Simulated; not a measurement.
**NaH: single points about a listed cell**

How do energy, forces, pressure and gap of NaH change under moves of single atoms, random distortions, further strains and shifts, swapped elements, distortions that keep the symmetry, other functionals? Each case is one self-consistent run.

Method: DFT PBEsol, scalar-relativistic, plane waves, PAW.

### Step 1. The system as given

The structure is cubic, space group Pm-3m (No. 221). The conventional cell has a = 2.955 Å, b = 2.955 Å, c = 2.955 Å, α = 90.00°, β = 90.00°, γ = 90.00°. Around Na (site symmetry m-3m) lie 8 H at 2.56 Å. H (site symmetry m-3m) is surrounded by 8 Na at 2.56 Å.

Coordinates:

```
Na H
1.0
     2.95512    0.00000    0.00000
     0.00000    2.95512    0.00000
     0.00000    0.00000    2.95512
Na H
1 1
Cartesian
  0.0000 0.0000 0.0000
  1.4776 1.4776 1.4776
```

The structure comes from the Materials Project (structure only).

### Step 2. One element swapped, cell strained: Na → Cs, first probe

The change: Cs takes all sites of Na, and lengths are scaled by 1.238 as a first guess of the size; strain xx, yy, zz, yz, xz, xy = +2.5, +2.5, +2.5, +0.0, +0.0, +0.0 %.

input.yaml

```yaml
crystal:
  lattice:
    - [3.7488748666, 0.0, 0.0]
    - [0.0, 3.7488748666, 0.0]
    - [0.0, 0.0, 3.7488748666]
  atoms:
    - { symbol: Cs, position: [0.0, 0.0, 0.0] }
    - { symbol: H, position: [0.5, 0.5, 0.5] }
basis:
  ecutwfc: 420
kpoints:
  mp_grid: { grid: [6, 6, 6] }
hamiltonian:
  xc: pbesol
scf:
  occupations: { method: gaussian, width: 0.1 }
output:
  forces: true
  stress: true
  eigenvalues: true
```

On the command line:

```sh
> dft run input.yaml --threads 1 --pin off --max-ram 1331MiB --backend cpu --events-out ev --progress --plain --runs-dir out
```

Log (excerpt; [...] marks lines left out):

```text
[...]
SCF converged after 6 iterations
Free energy (F): -5601.768399 eV
[...]
E sigma→0 (E₀):  -5601.768399 eV
Fermi energy:    6.010377 eV
[...]
--- Forces (eV/Å), atoms counted from 1 ---
  atom   1  Cs    -0.00000000     0.00000000    -0.00000000
  atom   2  H      0.00000000     0.00000000     0.00000000
[...]
--- Stress (GPa, compression-positive) ---
       -0.273626      -0.000000       0.000000
       -0.000000      -0.273626       0.000000
        0.000000       0.000000      -0.273626
  P = ⅓ Tr σ = -0.2736 GPa (-2.736 kbar)
--- Band table (eV; the first three rows and the last of 20) ---
  k-point 0: bands = ["-17.0508", "-2.9931", "-2.9931", "-2.9931", "2.6555", "7.9777", "7.9777", "12.2844", "14.5325"]
[...]
```

It took 0.67 s on 1 thread of an x86-64 CPU, shared host; peak memory 0.4 GiB.

### Step 3. One element swapped, cell strained: Na → Cs

Edit input.yaml of step 2 so:

```diff
@@ -15,3 +15,3 @@
 scf:
-  occupations: { method: gaussian, width: 0.1 }
+  occupations: { method: gaussian, width: 0.02 }
 output:
```

On the command line:

```sh
> dft run input.yaml --threads 1 --pin off --max-ram 1331MiB --backend cpu --events-out ev --progress --plain --runs-dir out
```

Log (excerpt; [...] marks lines left out):

```text
Warning: RAYON_NUM_THREADS=1 ignored (pool sized by the plan → 1); use --threads N
[...]
Pseudopotentials: kind: paw
Pseudopotential: Cs, paw, valence charge 9, recommended cutoff 420 eV (normal), Cs.paw
Pseudopotential: H, paw, valence charge 1, recommended cutoff 420 eV (normal), H.paw
Functional definition: PBEsol
[...]
Crystal: 2 atoms, lattice volume = 52.687 Å³
Basis set: ecut = 420 eV, 1021 PW (Γ), exchange–correlation on 54×54×54 points (8 copies of the dense FFT grid, shifted against one another)
Bands: 9, of which v1, the nominal top of the filled ones, is band 5 counted from 1 (4 counted from 0)
Symmetry: 48 space group operations
Space group: Pm-3m (ITA 221), of the structure as read, at distance tolerance 3.7e-5 Å
k-points: 20 of 216
[...]
SCF iter   1: F=—  HF=-5601.776249 eV  |F-HF|=—  |Δ(HF+E_count)|=         —  Δρ=5.74e-3  dr2=2.25e-2  ethr=1.77e-3  ⟨swp⟩=6.5  Hψ=1540  notcnv=0
[...]
SCF iter   6: F=-5601.768399 eV  HF=-5601.768399 eV  |F-HF|=1.46e-10  |Δ(HF+E_count)|=   8.61e-9  Δρ=6.78e-7  dr2=9.90e-11  ethr=1.93e-10  ⟨swp⟩=2.7  Hψ=650  notcnv=0
[...]
SCF converged after 6 iterations
Free energy (F): -5601.768399 eV
[...]
E sigma→0 (E₀):  -5601.768399 eV
Fermi energy:    6.012437 eV
[...]
--- Forces (eV/Å), atoms counted from 1 ---
  atom   1  Cs    -0.00000000    -0.00000000     0.00000000
  atom   2  H      0.00000000    -0.00000000     0.00000000
[...]
--- Stress (GPa, compression-positive) ---
       -0.273626       0.000000       0.000000
       -0.000000      -0.273626      -0.000000
        0.000000       0.000000      -0.273626
  P = ⅓ Tr σ = -0.2736 GPa (-2.736 kbar)
--- Band table (eV; the first three rows and the last of 20) ---
  k-point 0: bands = ["-17.0508", "-2.9931", "-2.9931", "-2.9931", "2.6555", "7.9777", "7.9777", "12.2844", "14.5325"]
[...]
```

Run time: 0.73 s. Hardware: 1 thread of an x86-64 CPU, shared host; peak memory 0.4 GiB.

### Step 4. A distortion that keeps the symmetry

Against the listed cell: strain xx, yy, zz, yz, xz, xy = +3.7, +3.7, +3.7, +0.0, +0.0, +0.0 %.

input.yaml

```yaml
crystal:
  lattice:
    - [3.0643158318, 0.0, 0.0]
    - [0.0, 3.0643158318, 0.0]
    - [0.0, 0.0, 3.0643158318]
  atoms:
    - { symbol: Na, position: [0.0, 0.0, 0.0] }
    - { symbol: H, position: [0.5, 0.5, 0.5] }
basis:
  ecutwfc: 420
kpoints:
  mp_grid: { grid: [10, 10, 10] }
hamiltonian:
  xc: pbesol
scf:
  occupations: { method: gaussian, width: 0.02 }
output:
  forces: true
  stress: true
  eigenvalues: true
```

On the command line:

```sh
> dft run input.yaml --threads 1 --pin off --max-ram 1331MiB --backend cpu --events-out ev --progress --plain --runs-dir out
```

Log (excerpt; [...] marks lines left out):

```text
Warning: RAYON_NUM_THREADS=1 ignored (pool sized by the plan → 1); use --threads N
[...]
Pseudopotentials: kind: paw
Pseudopotential: Na, paw, valence charge 9, recommended cutoff 420 eV (normal), Na.paw
Pseudopotential: H, paw, valence charge 1, recommended cutoff 420 eV (normal), H.paw
Functional definition: PBEsol
[...]
Crystal: 2 atoms, lattice volume = 28.774 Å³
Basis set: ecut = 420 eV, 587 PW (Γ), exchange–correlation on 48×48×48 points (8 copies of the dense FFT grid, shifted against one another)
Bands: 9, of which v1, the nominal top of the filled ones, is band 5 counted from 1 (4 counted from 0)
Symmetry: 48 space group operations
Space group: Pm-3m (ITA 221), of the structure as read, at distance tolerance 3.1e-5 Å
k-points: 56 of 1000
[...]
SCF iter   1: F=—  HF=-1491.585550 eV  |F-HF|=—  |Δ(HF+E_count)|=         —  Δρ=3.15e-3  dr2=1.27e-3  ethr=1.77e-3  ⟨swp⟩=6.0  Hψ=3377  notcnv=0
[...]
SCF iter   6: F=-1491.584699 eV  HF=-1491.584699 eV  |F-HF|=6.80e-11  |Δ(HF+E_count)|=  4.59e-10  Δρ=6.66e-7  dr2=1.45e-10  ethr=2.03e-11  ⟨swp⟩=1.2  Hψ=1505  notcnv=0
[...]
SCF converged after 6 iterations
Free energy (F): -1491.584699 eV
[...]
E sigma→0 (E₀):  -1491.584699 eV
Fermi energy:    3.141519 eV
[...]
--- Forces (eV/Å), atoms counted from 1 ---
  atom   1  Na    -0.00000000     0.00000000     0.00000000
  atom   2  H      0.00000000    -0.00000000     0.00000000
[...]
--- Stress (GPa, compression-positive) ---
       -2.465416      -0.000000      -0.000000
        0.000000      -2.465416       0.000000
        0.000000       0.000000      -2.465416
  P = ⅓ Tr σ = -2.4654 GPa (-24.654 kbar)
--- Band table (eV; the first three rows and the last of 56) ---
  k-point 0: bands = ["-49.7261", "-21.7471", "-21.7471", "-21.7471", "-2.8194", "10.5304", "12.9996", "12.9996", "14.3050"]
[...]
```

It took 0.67 s on 1 thread of an x86-64 CPU, shared host; peak memory 0.38 GiB.

### Step 5. A random distortion, cell strained

What differs from the listed cell: strain xx, yy, zz, yz, xz, xy = -0.9, -1.1, -2.1, +0.4, -0.4, +1.0 %; atoms moved by 0.25 Å root mean square, at most 0.25 Å.

input.yaml

```yaml
crystal:
  lattice:
    - [2.9287347427, 0.02955124, -0.0129729944]
    - [0.02955124, 2.923976993, 0.0104315877]
    - [-0.0129729944, 0.0104315877, 2.8928004348]
  atoms:
    - { symbol: Na, position: [0.0217418964, 0.0140129484, -0.0805482274] }
    - { symbol: H, position: [0.4782581036, 0.4859870516, 0.5805482274] }
basis:
  ecutwfc: 420
kpoints:
  mp_grid: { grid: [10, 10, 10] }
hamiltonian:
  xc: pbesol
scf:
  occupations: { method: gaussian, width: 0.02 }
output:
  forces: true
  stress: true
  eigenvalues: true
  populations: true
```

On the command line:

```sh
> dft run input.yaml --threads 1 --pin off --max-ram 1331MiB --backend cpu --events-out ev --progress --plain --runs-dir out
```

Log (excerpt; [...] marks lines left out):

```text
Warning: RAYON_NUM_THREADS=1 ignored (pool sized by the plan → 1); use --threads N
[...]
Pseudopotentials: kind: paw
Pseudopotential: Na, paw, valence charge 9, recommended cutoff 420 eV (normal), Na.paw
Pseudopotential: H, paw, valence charge 1, recommended cutoff 420 eV (normal), H.paw
Functional definition: PBEsol
[...]
Crystal: 2 atoms, lattice volume = 24.769 Å³
Basis set: ecut = 420 eV, 469 PW (Γ), exchange–correlation on 40×40×40 points (8 copies of the dense FFT grid, shifted against one another)
Bands: 9, of which v1, the nominal top of the filled ones, is band 5 counted from 1 (4 counted from 0)
Symmetry: 1 space group operations
Space group: P1 (ITA 1), of the structure as read, at distance tolerance 2.9e-5 Å
k-points: 504 of 1000 (time reversal used)
[...]
SCF iter   1: F=—  HF=-1491.539683 eV  |F-HF|=—  |Δ(HF+E_count)|=         —  Δρ=3.44e-3  dr2=1.43e-3  ethr=1.77e-3  ⟨swp⟩=6.0  Hψ=30570  notcnv=0
[...]
SCF iter   6: F=-1491.538770 eV  HF=-1491.538770 eV  |F-HF|=1.43e-11  |Δ(HF+E_count)|=   2.22e-9  Δρ=6.02e-7  dr2=4.99e-11  ethr=1.94e-11  ⟨swp⟩=2.0  Hψ=13600  notcnv=0
[...]
SCF converged after 6 iterations
Free energy (F): -1491.538770 eV
[...]
E sigma→0 (E₀):  -1491.538770 eV
Fermi energy:    4.054379 eV
[...]
--- Forces (eV/Å), atoms counted from 1 ---
  atom   1  Na    -0.13577575    -0.10324383     0.27924076
  atom   2  H      0.13577458     0.10324297    -0.27923481
[...]
--- Stress (GPa, compression-positive) ---
        2.280475       0.282148      -1.153705
        0.282148       2.482296      -0.644386
       -1.153705      -0.644386       3.666951
  P = ⅓ Tr σ = 2.8099 GPa (28.099 kbar)
--- Band table (eV; the first three rows and the last of 504) ---
  k-point 0: bands = ["-48.6328", "-20.6462", "-20.6163", "-20.6129", "-2.4365", "11.8700", "14.4907", "14.8535", "16.3529"]
[...]
--- Löwdin populations: 2 sites ---
  site symbol       q [e]
     0     Na      8.3858
     1      H      1.5790
  spilling = 0.003519 (of n_electrons = 10.000000)
```

It took 7 s on 1 thread of an x86-64 CPU, shared host; peak memory 0.53 GiB.

Per atom:

| atom | Löwdin electrons |
| --- | --- |
| Na1 | 8.39 |
| H2 | 1.58 |

Sizes of the forces (eV/Å): Na1 0.33, H2 0.33.

### Step 6. A change within the space group

Against the listed cell: strain xx, yy, zz, yz, xz, xy = -0.9, -0.9, -0.9, +0.0, +0.0, +0.0 %.

input.yaml

```yaml
crystal:
  lattice:
    - [2.9273162832, 0.0, 0.0]
    - [0.0, 2.9273162832, 0.0]
    - [0.0, 0.0, 2.9273162832]
  atoms:
    - { symbol: Na, position: [0.0, 0.0, 0.0] }
    - { symbol: H, position: [0.5, 0.5, 0.5] }
basis:
  ecutwfc: 420
kpoints:
  mp_grid: { grid: [10, 10, 10] }
hamiltonian:
  xc: pbesol
scf:
  occupations: { method: gaussian, width: 0.02 }
output:
  forces: true
  stress: true
  eigenvalues: true
```

On the command line:

```sh
> dft run input.yaml --threads 1 --pin off --max-ram 1331MiB --backend cpu --events-out ev --progress --plain --runs-dir out
```

Log (excerpt; [...] marks lines left out):

```text
Warning: RAYON_NUM_THREADS=1 ignored (pool sized by the plan → 1); use --threads N
[...]
Pseudopotentials: kind: paw
Pseudopotential: Na, paw, valence charge 9, recommended cutoff 420 eV (normal), Na.paw
Pseudopotential: H, paw, valence charge 1, recommended cutoff 420 eV (normal), H.paw
Functional definition: PBEsol
[...]
Crystal: 2 atoms, lattice volume = 25.085 Å³
Basis set: ecut = 420 eV, 461 PW (Γ), exchange–correlation on 40×40×40 points (8 copies of the dense FFT grid, shifted against one another)
Bands: 9, of which v1, the nominal top of the filled ones, is band 5 counted from 1 (4 counted from 0)
Symmetry: 48 space group operations
Space group: Pm-3m (ITA 221), of the structure as read, at distance tolerance 2.9e-5 Å
k-points: 56 of 1000
[...]
SCF iter   1: F=—  HF=-1491.614294 eV  |F-HF|=—  |Δ(HF+E_count)|=         —  Δρ=3.27e-3  dr2=1.20e-3  ethr=1.77e-3  ⟨swp⟩=5.9  Hψ=3408  notcnv=0
[...]
SCF iter   6: F=-1491.613378 eV  HF=-1491.613378 eV  |F-HF|=2.02e-11  |Δ(HF+E_count)|=  4.73e-10  Δρ=4.24e-7  dr2=4.42e-11  ethr=1.10e-11  ⟨swp⟩=1.1  Hψ=1407  notcnv=0
[...]
SCF converged after 6 iterations
Free energy (F): -1491.613378 eV
[...]
E sigma→0 (E₀):  -1491.613378 eV
Fermi energy:    4.107420 eV
[...]
--- Forces (eV/Å), atoms counted from 1 ---
  atom   1  Na    -0.00000000     0.00000000     0.00000000
  atom   2  H      0.00000000    -0.00000000    -0.00000000
[...]
--- Stress (GPa, compression-positive) ---
        0.277626       0.000000       0.000000
        0.000000       0.277626       0.000000
        0.000000       0.000000       0.277626
  P = ⅓ Tr σ = 0.2776 GPa (2.776 kbar)
--- Band table (eV; the first three rows and the last of 56) ---
  k-point 0: bands = ["-48.8119", "-20.8054", "-20.8054", "-20.8054", "-2.4935", "12.5893", "14.4931", "14.4931", "16.1958"]
[...]
```

Wall time 0.52 s (1 thread of an x86-64 CPU, shared host); peak memory 0.38 GiB.

[end of part 1 of 2]
